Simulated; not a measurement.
# The gallium atom (doublet): density functionals in def2-QZVPP

Aim: run the gallium atom (doublet) with a set of functionals in one basis and compare levels, spin and time.

Computed with an electronic-structure code, Gaussian basis. Level: def2-QZVPP, all electrons in the functionals, frozen cores in the correlation of double hybrids and RPA.

To be run: SPW92, PBE, BLYP, revPBE, r2SCAN, B97M-V, PBE0, B3LYP, r2SCANh, r2SCAN0, BHLYP, CAM-B3LYP, wB97X-V, wB97M-V, HSE06, B2PLYP, PBE-QIDH.

## 1. The atom

A free atom, in its lowest state of this spin that the program finds. No spin-orbit coupling is included. The filled d shell of Ga may be among the frozen orbitals whatever the setting's name suggests; the logs give the count.

1 atom, charge 0, spin multiplicity 2.

No dispersion term is added; B97M-V, wB97X-V, wB97M-V hold VV10 nonlocal correlation. B3LYP takes the VWN-RPA correlation. HSE06 is the plane-wave form.

## 2. SPW92 (unrestricted)

The input, in.yaml:

```yaml
crystal:
  periodic: [false, false, false]
  atoms:
    - {symbol: Ga, position_ang: [0.000000, 0.000000, 0.000000]}
basis:
  gaussian: {orbitals: "def2-QZVPP.json"}
magnetization: {spin_polarized: true, initial_magnetization: 1}
hamiltonian: {xc: {name: SPW92}}
```

Command:

```console
dft run in.yaml --threads 1 --pin off --events-out ev --progress --plain --max-ram 2611MiB
```

Log:

```text
Functional definition: SPW92
  name "SPW92"
  cite "Dirac, Proc. Camb. Phil. Soc. 26, 376 (1930) doi:10.1017/S0305004100016108"
  cite "Slater, Phys. Rev. 81, 385 (1951) doi:10.1103/PhysRev.81.385"
  cite "Perdew & Wang, Phys. Rev. B 45, 13244 (1992) doi:10.1103/PhysRevB.45.13244"
  exchange = slater_x
  correlation = pw_c
509 factors; their error is unknown
mean field evaluation 1: about -52295.0281 eV, gradient 1.9e1 eV
mean field evaluation 2: about -52294.3760 eV, gradient 3.0e1 eV
mean field evaluation 4: about -52295.4238 eV, gradient 3.1e-1 eV
mean field evaluation 8: about -52295.4204 eV, gradient 3.2e-3 eV
mean field evaluation 16: about -52295.4204 eV, gradient 4.5e-2 eV
mean field evaluation 32: about -52295.4203 eV, gradient 4.7e-2 eV
mean field -52295.42037188 eV, -1921.8212515575 hartree, gradient 1.2e-5 eV, S^2 0.750908; 2 other end points of the search recorded, 0 dependent functions left out
reference -52295.42039659 eV, -1921.8212524656 hartree; 16, 15 occupied and 73, 74 virtual orbitals, 509 factors
Total energy: -52295.42039659 eV, -1921.8212524656 hartree
```

Wall time 1.7 s (1 thread of Intel Xeon, shared host).

From the report: ⟨S²⟩ of the determinant 0.751 (pure doublet: 0.75).

## 3. PBE (unrestricted)

in.yaml: that of step 2 with these lines changed.

```diff
@@ -7,2 +7,3 @@
 magnetization: {spin_polarized: true, initial_magnetization: 1}
-hamiltonian: {xc: {name: SPW92}}
+hamiltonian: {xc: {name: PBE}}
+output: {orbitals: {seedname: orbitals}}
```

Same command.

Log:

```text
Functional definition: PBE
  name "PBE"
  cite "Perdew, Burke & Ernzerhof, Phys. Rev. Lett. 77, 3865 (1996) doi:10.1103/PhysRevLett.77.3865"
  parent pbe
  parameter kappa = 0.804
  parameter beta = 0.06672455060314922
  exchange = pbe_x(kappa = kappa, mu = beta*pi^2/3)
  correlation = pbe_c(beta = beta)
509 factors; their error is unknown
mean field evaluation 1: about -52369.7023 eV, gradient 1.6e1 eV
mean field evaluation 2: about -52369.3279 eV, gradient 2.5e1 eV
mean field evaluation 4: about -52369.9969 eV, gradient 2.8e-1 eV
mean field evaluation 8: about -52369.9925 eV, gradient 1.2e-4 eV
mean field evaluation 16: about -52369.9925 eV, gradient 5.5e-5 eV
mean field -52369.99253203 eV, -1924.5617278960 hartree, gradient 5.7e-6 eV, S^2 0.752305; 1 other end points of the search recorded, 0 dependent functions left out
reference -52369.99256297 eV, -1924.5617290333 hartree; 16, 15 occupied and 73, 74 virtual orbitals, 509 factors
Total energy: -52369.99256297 eV, -1924.5617290333 hartree
```

Run time: 2.5 s. Hardware: 1 thread of Intel Xeon, shared host.

From the report: ⟨S²⟩ of the determinant 0.752 (pure doublet: 0.75).

## 4. BLYP (unrestricted)

in.yaml: that of step 3 with these lines changed.

```diff
@@ -7,3 +7,2 @@
 magnetization: {spin_polarized: true, initial_magnetization: 1}
-hamiltonian: {xc: {name: PBE}}
-output: {orbitals: {seedname: orbitals}}
+hamiltonian: {xc: {name: BLYP}}
```

The command is unchanged.

Log:

```text
Functional definition: BLYP
  name "BLYP"
  cite "Becke, Phys. Rev. A 38, 3098 (1988) doi:10.1103/PhysRevA.38.3098"
  cite "Lee, Yang & Parr, Phys. Rev. B 37, 785 (1988) doi:10.1103/PhysRevB.37.785"
  parameter beta = 0.0042
  parameter a = 0.04918
  parameter b = 0.132
  parameter c = 0.2533
  parameter d = 0.349
  exchange = b88_x(beta = beta)
  correlation = lyp_c(a = a, b = b, c = c, d = d)
509 factors; their error is unknown
mean field evaluation 1: about -52379.8055 eV, gradient 1.7e1 eV
mean field evaluation 2: about -52379.3443 eV, gradient 2.7e1 eV
mean field evaluation 4: about -52380.1524 eV, gradient 2.9e-1 eV
mean field evaluation 8: about -52380.1479 eV, gradient 1.2e-4 eV
mean field evaluation 16: about -52380.1479 eV, gradient 3.1e-5 eV
mean field -52380.14792700 eV, -1924.9349317778 hartree, gradient 4.6e-5 eV, S^2 0.751577; 3 other end points of the search recorded, 0 dependent functions left out
reference -52380.14813503 eV, -1924.9349394227 hartree; 16, 15 occupied and 73, 74 virtual orbitals, 509 factors
Total energy: -52380.14813503 eV, -1924.9349394227 hartree
```

Run time: 3.4 s. Hardware: 1 thread of Intel Xeon, shared host.

From the report: ⟨S²⟩ of the determinant 0.752 (pure doublet: 0.75).

## 5. revPBE (unrestricted)

in.yaml: that of step 4 with these lines changed.

```diff
@@ -7,2 +7,2 @@
 magnetization: {spin_polarized: true, initial_magnetization: 1}
-hamiltonian: {xc: {name: BLYP}}
+hamiltonian: {xc: {name: revPBE}}
```

Launched as before.

Log:

```text
Functional definition: revPBE
  name "revPBE"
  cite "Zhang & Yang, Phys. Rev. Lett. 80, 890 (1998) doi:10.1103/PhysRevLett.80.890"
  cite "Perdew, Burke & Ernzerhof, Phys. Rev. Lett. 77, 3865 (1996) doi:10.1103/PhysRevLett.77.3865"
  parameter kappa = 1.245
  parameter beta = 0.06672455060314922
  exchange = pbe_x(kappa = kappa, mu = beta*pi^2/3)
  correlation = pbe_c(beta = beta)
509 factors; their error is unknown
mean field evaluation 1: about -52373.9429 eV, gradient 1.5e1 eV
mean field evaluation 2: about -52373.6164 eV, gradient 2.3e1 eV
mean field evaluation 4: about -52374.2149 eV, gradient 3.0e-1 eV
mean field evaluation 8: about -52374.2106 eV, gradient 1.5e-4 eV
mean field evaluation 16: about -52374.2106 eV, gradient 7.8e-5 eV
mean field -52374.21057834 eV, -1924.7167382391 hartree, gradient 1.1e-5 eV, S^2 0.752875; 1 other end points of the search recorded, 0 dependent functions left out
reference -52374.21061676 eV, -1924.7167396509 hartree; 16, 15 occupied and 73, 74 virtual orbitals, 509 factors
Total energy: -52374.21061676 eV, -1924.7167396509 hartree
```

Run time: 2.6 s. Hardware: 1 thread of Intel Xeon, shared host.

From the report: ⟨S²⟩ of the determinant 0.753 (pure doublet: 0.75).

## 6. r2SCAN (unrestricted)

in.yaml: that of step 5 with these lines changed.

```diff
@@ -7,2 +7,2 @@
 magnetization: {spin_polarized: true, initial_magnetization: 1}
-hamiltonian: {xc: {name: revPBE}}
+hamiltonian: {xc: {name: r2SCAN}}
```

Launched as before.

Log (excerpt; [...] marks lines left out):

```text
Functional definition: r2SCAN
  name "r2SCAN"
  cite "Furness, Kaplan, Ning, Perdew & Sun, J. Phys. Chem. Lett. 11, 8208 (2020) doi:10.1021/acs.jpclett.0c02405"
  cite "Furness, Kaplan, Ning, Perdew & Sun, J. Phys. Chem. Lett. 11, 9248 (2020) doi:10.1021/acs.jpclett.0c03077"
  parent r2scan
[...]
509 factors; their error is unknown
[...]
mean field -52377.38200583 eV, -1924.8332860497 hartree, gradient 4.0e-5 eV, S^2 0.756058; 3 other end points of the search recorded, 0 dependent functions left out
reference -52377.38202282 eV, -1924.8332866741 hartree; 16, 15 occupied and 73, 74 virtual orbitals, 509 factors
Total energy: -52377.38202282 eV, -1924.8332866741 hartree
```

Run time: 6.5 s. Hardware: 1 thread of Intel Xeon, shared host.

From the report: ⟨S²⟩ of the determinant 0.756 (pure doublet: 0.75).

## 7. B97M-V (unrestricted)

in.yaml: that of step 6 with these lines changed.

```diff
@@ -7,2 +7,2 @@
 magnetization: {spin_polarized: true, initial_magnetization: 1}
-hamiltonian: {xc: {name: r2SCAN}}
+hamiltonian: {xc: {name: B97M-V}}
```

Same command.

Log (excerpt; [...] marks lines left out):

```text
Functional definition: B97M-V
  name "B97M-V"
  cite "Mardirossian & Head-Gordon, J. Chem. Phys. 142, 074111 (2015) doi:10.1063/1.4907719"
  cite "Becke, J. Chem. Phys. 107, 8554 (1997) doi:10.1063/1.475007"
  cite "Vydrov & Van Voorhis, J. Chem. Phys. 133, 244103 (2010) doi:10.1063/1.3521275"
  # Of w^i u^j: cxij and so on, Table III.
[...]
  gx(w, u) = cx00 + cx01*u + cx02*u^2 + (cx10 + cx11*u)*w
  gss(w, u) = css00 + css02*u^2 + css10*w + (css32*w^3 + css42*w^4)*u^2
  gos(w, u) = cos00 + cos01*u + cos03*u^3 + cos10*w + cos32*w^3*u^2
[...]
      + integral(e_c_pw_mod_opposite_spin*gos(b97_w_opposite, b97_u_opposite)) + vv10(b, c)
509 factors; their error is unknown
[...]
mean field -52367.60648162 eV, -1924.4740421609 hartree, gradient 3.8e-6 eV, S^2 0.752304; 5 other end points of the search recorded, 0 dependent functions left out
reference -52367.60652578 eV, -1924.4740437838 hartree; 16, 15 occupied and 73, 74 virtual orbitals, 509 factors
Total energy: -52367.60652578 eV, -1924.4740437838 hartree
```

Run time: 9 s. Hardware: 1 thread of Intel Xeon, shared host.

From the report: ⟨S²⟩ of the determinant 0.752 (pure doublet: 0.75).

## 8. PBE0 (unrestricted)

in.yaml: that of step 7 with these lines changed.

```diff
@@ -7,2 +7,3 @@
 magnetization: {spin_polarized: true, initial_magnetization: 1}
-hamiltonian: {xc: {name: B97M-V}}
+hamiltonian: {xc: {name: PBE0}}
+output: {orbitals: {seedname: orbitals}}
```

Launched as before.

Log:

```text
Functional definition: PBE0
  name "PBE0"
  cite "Adamo & Barone, J. Chem. Phys. 110, 6158 (1999) doi:10.1063/1.478522"
  cite "Perdew, Burke & Ernzerhof, Phys. Rev. Lett. 77, 3865 (1996) doi:10.1103/PhysRevLett.77.3865"
  parent pbe
  parameter a = 0.25
  parameter kappa = 0.804
  parameter beta = 0.06672455060314922
  exchange = (1 - a)*pbe_x(kappa = kappa, mu = beta*pi^2/3) + a*exact_x
  correlation = pbe_c(beta = beta)
576 factors; their error is unknown
mean field evaluation 1: about -52370.6617 eV, gradient 8.6e0 eV
mean field evaluation 2: about -52370.6413 eV, gradient 1.1e1 eV
mean field evaluation 4: about -52370.7654 eV, gradient 1.6e-1 eV
mean field evaluation 8: about -52370.9188 eV, gradient 4.0e-4 eV
mean field evaluation 16: about -52370.9189 eV, gradient 2.8e-4 eV
mean field -52370.91879239 eV, -1924.5957673368 hartree, gradient 8.2e-6 eV, S^2 0.753740; 1 other end points of the search recorded, 0 dependent functions left out
reference -52370.91881571 eV, -1924.5957681938 hartree; 16, 15 occupied and 73, 74 virtual orbitals, 576 factors
Total energy: -52370.91881571 eV, -1924.5957681938 hartree
```

Run time: 6 s. Hardware: 1 thread of Intel Xeon, shared host.

From the report: ⟨S²⟩ of the determinant 0.754 (pure doublet: 0.75).

## 9. B3LYP (unrestricted)

in.yaml: that of step 8 with these lines changed.

```diff
@@ -7,3 +7,2 @@
 magnetization: {spin_polarized: true, initial_magnetization: 1}
-hamiltonian: {xc: {name: PBE0}}
-output: {orbitals: {seedname: orbitals}}
+hamiltonian: {xc: {name: B3LYP}}
```

The command is unchanged.

Log (excerpt; [...] marks lines left out):

```text
Functional definition: B3LYP
  name "B3LYP"
  cite "Stephens, Devlin, Chabalowski & Frisch, J. Phys. Chem. 98, 11623 (1994) doi:10.1021/j100096a001"
  cite "Becke, Phys. Rev. A 38, 3098 (1988) doi:10.1103/PhysRevA.38.3098"
  cite "Lee, Yang & Parr, Phys. Rev. B 37, 785 (1988) doi:10.1103/PhysRevB.37.785"
  cite "Vosko, Wilk & Nusair, Can. J. Phys. 58, 1200 (1980) doi:10.1139/p80-159"
[...]
571 factors; their error is unknown
[...]
mean field -52379.37037134 eV, -1924.9063571345 hartree, gradient 6.7e-5 eV, S^2 0.752346; 1 other end points of the search recorded, 0 dependent functions left out
reference -52379.37052655 eV, -1924.9063628381 hartree; 16, 15 occupied and 73, 74 virtual orbitals, 571 factors
Total energy: -52379.37052655 eV, -1924.9063628381 hartree
```

Run time: 3.3 s. Hardware: 1 thread of Intel Xeon, shared host.

From the report: ⟨S²⟩ of the determinant 0.752 (pure doublet: 0.75).

## 10. r2SCANh (unrestricted)

in.yaml: that of step 9 with these lines changed.

```diff
@@ -7,2 +7,2 @@
 magnetization: {spin_polarized: true, initial_magnetization: 1}
-hamiltonian: {xc: {name: B3LYP}}
+hamiltonian: {xc: {name: r2SCANh}}
```

The command is unchanged.

Log (excerpt; [...] marks lines left out):

```text
Functional definition: r2SCANh
  name "r2SCANh"
  cite "Bursch, Neugebauer, Ehlert & Grimme, J. Chem. Phys. 156, 134105 (2022) doi:10.1063/5.0086040"
  cite "Furness, Kaplan, Ning, Perdew & Sun, J. Phys. Chem. Lett. 11, 8208 (2020) doi:10.1021/acs.jpclett.0c02405"
  cite "Furness, Kaplan, Ning, Perdew & Sun, J. Phys. Chem. Lett. 11, 9248 (2020) doi:10.1021/acs.jpclett.0c03077"
  parent r2scan
[...]
548 factors; their error is unknown
[...]
mean field -52377.09007546 eV, -1924.8225578063 hartree, gradient 2.2e-5 eV, S^2 0.756291; 3 other end points of the search recorded, 0 dependent functions left out
reference -52377.09009094 eV, -1924.8225583752 hartree; 16, 15 occupied and 73, 74 virtual orbitals, 548 factors
Total energy: -52377.09009094 eV, -1924.8225583752 hartree
```

Wall time 7 s (1 thread of Intel Xeon, shared host).

From the report: ⟨S²⟩ of the determinant 0.756 (pure doublet: 0.75).

(Part 1 of 2 ends here.)
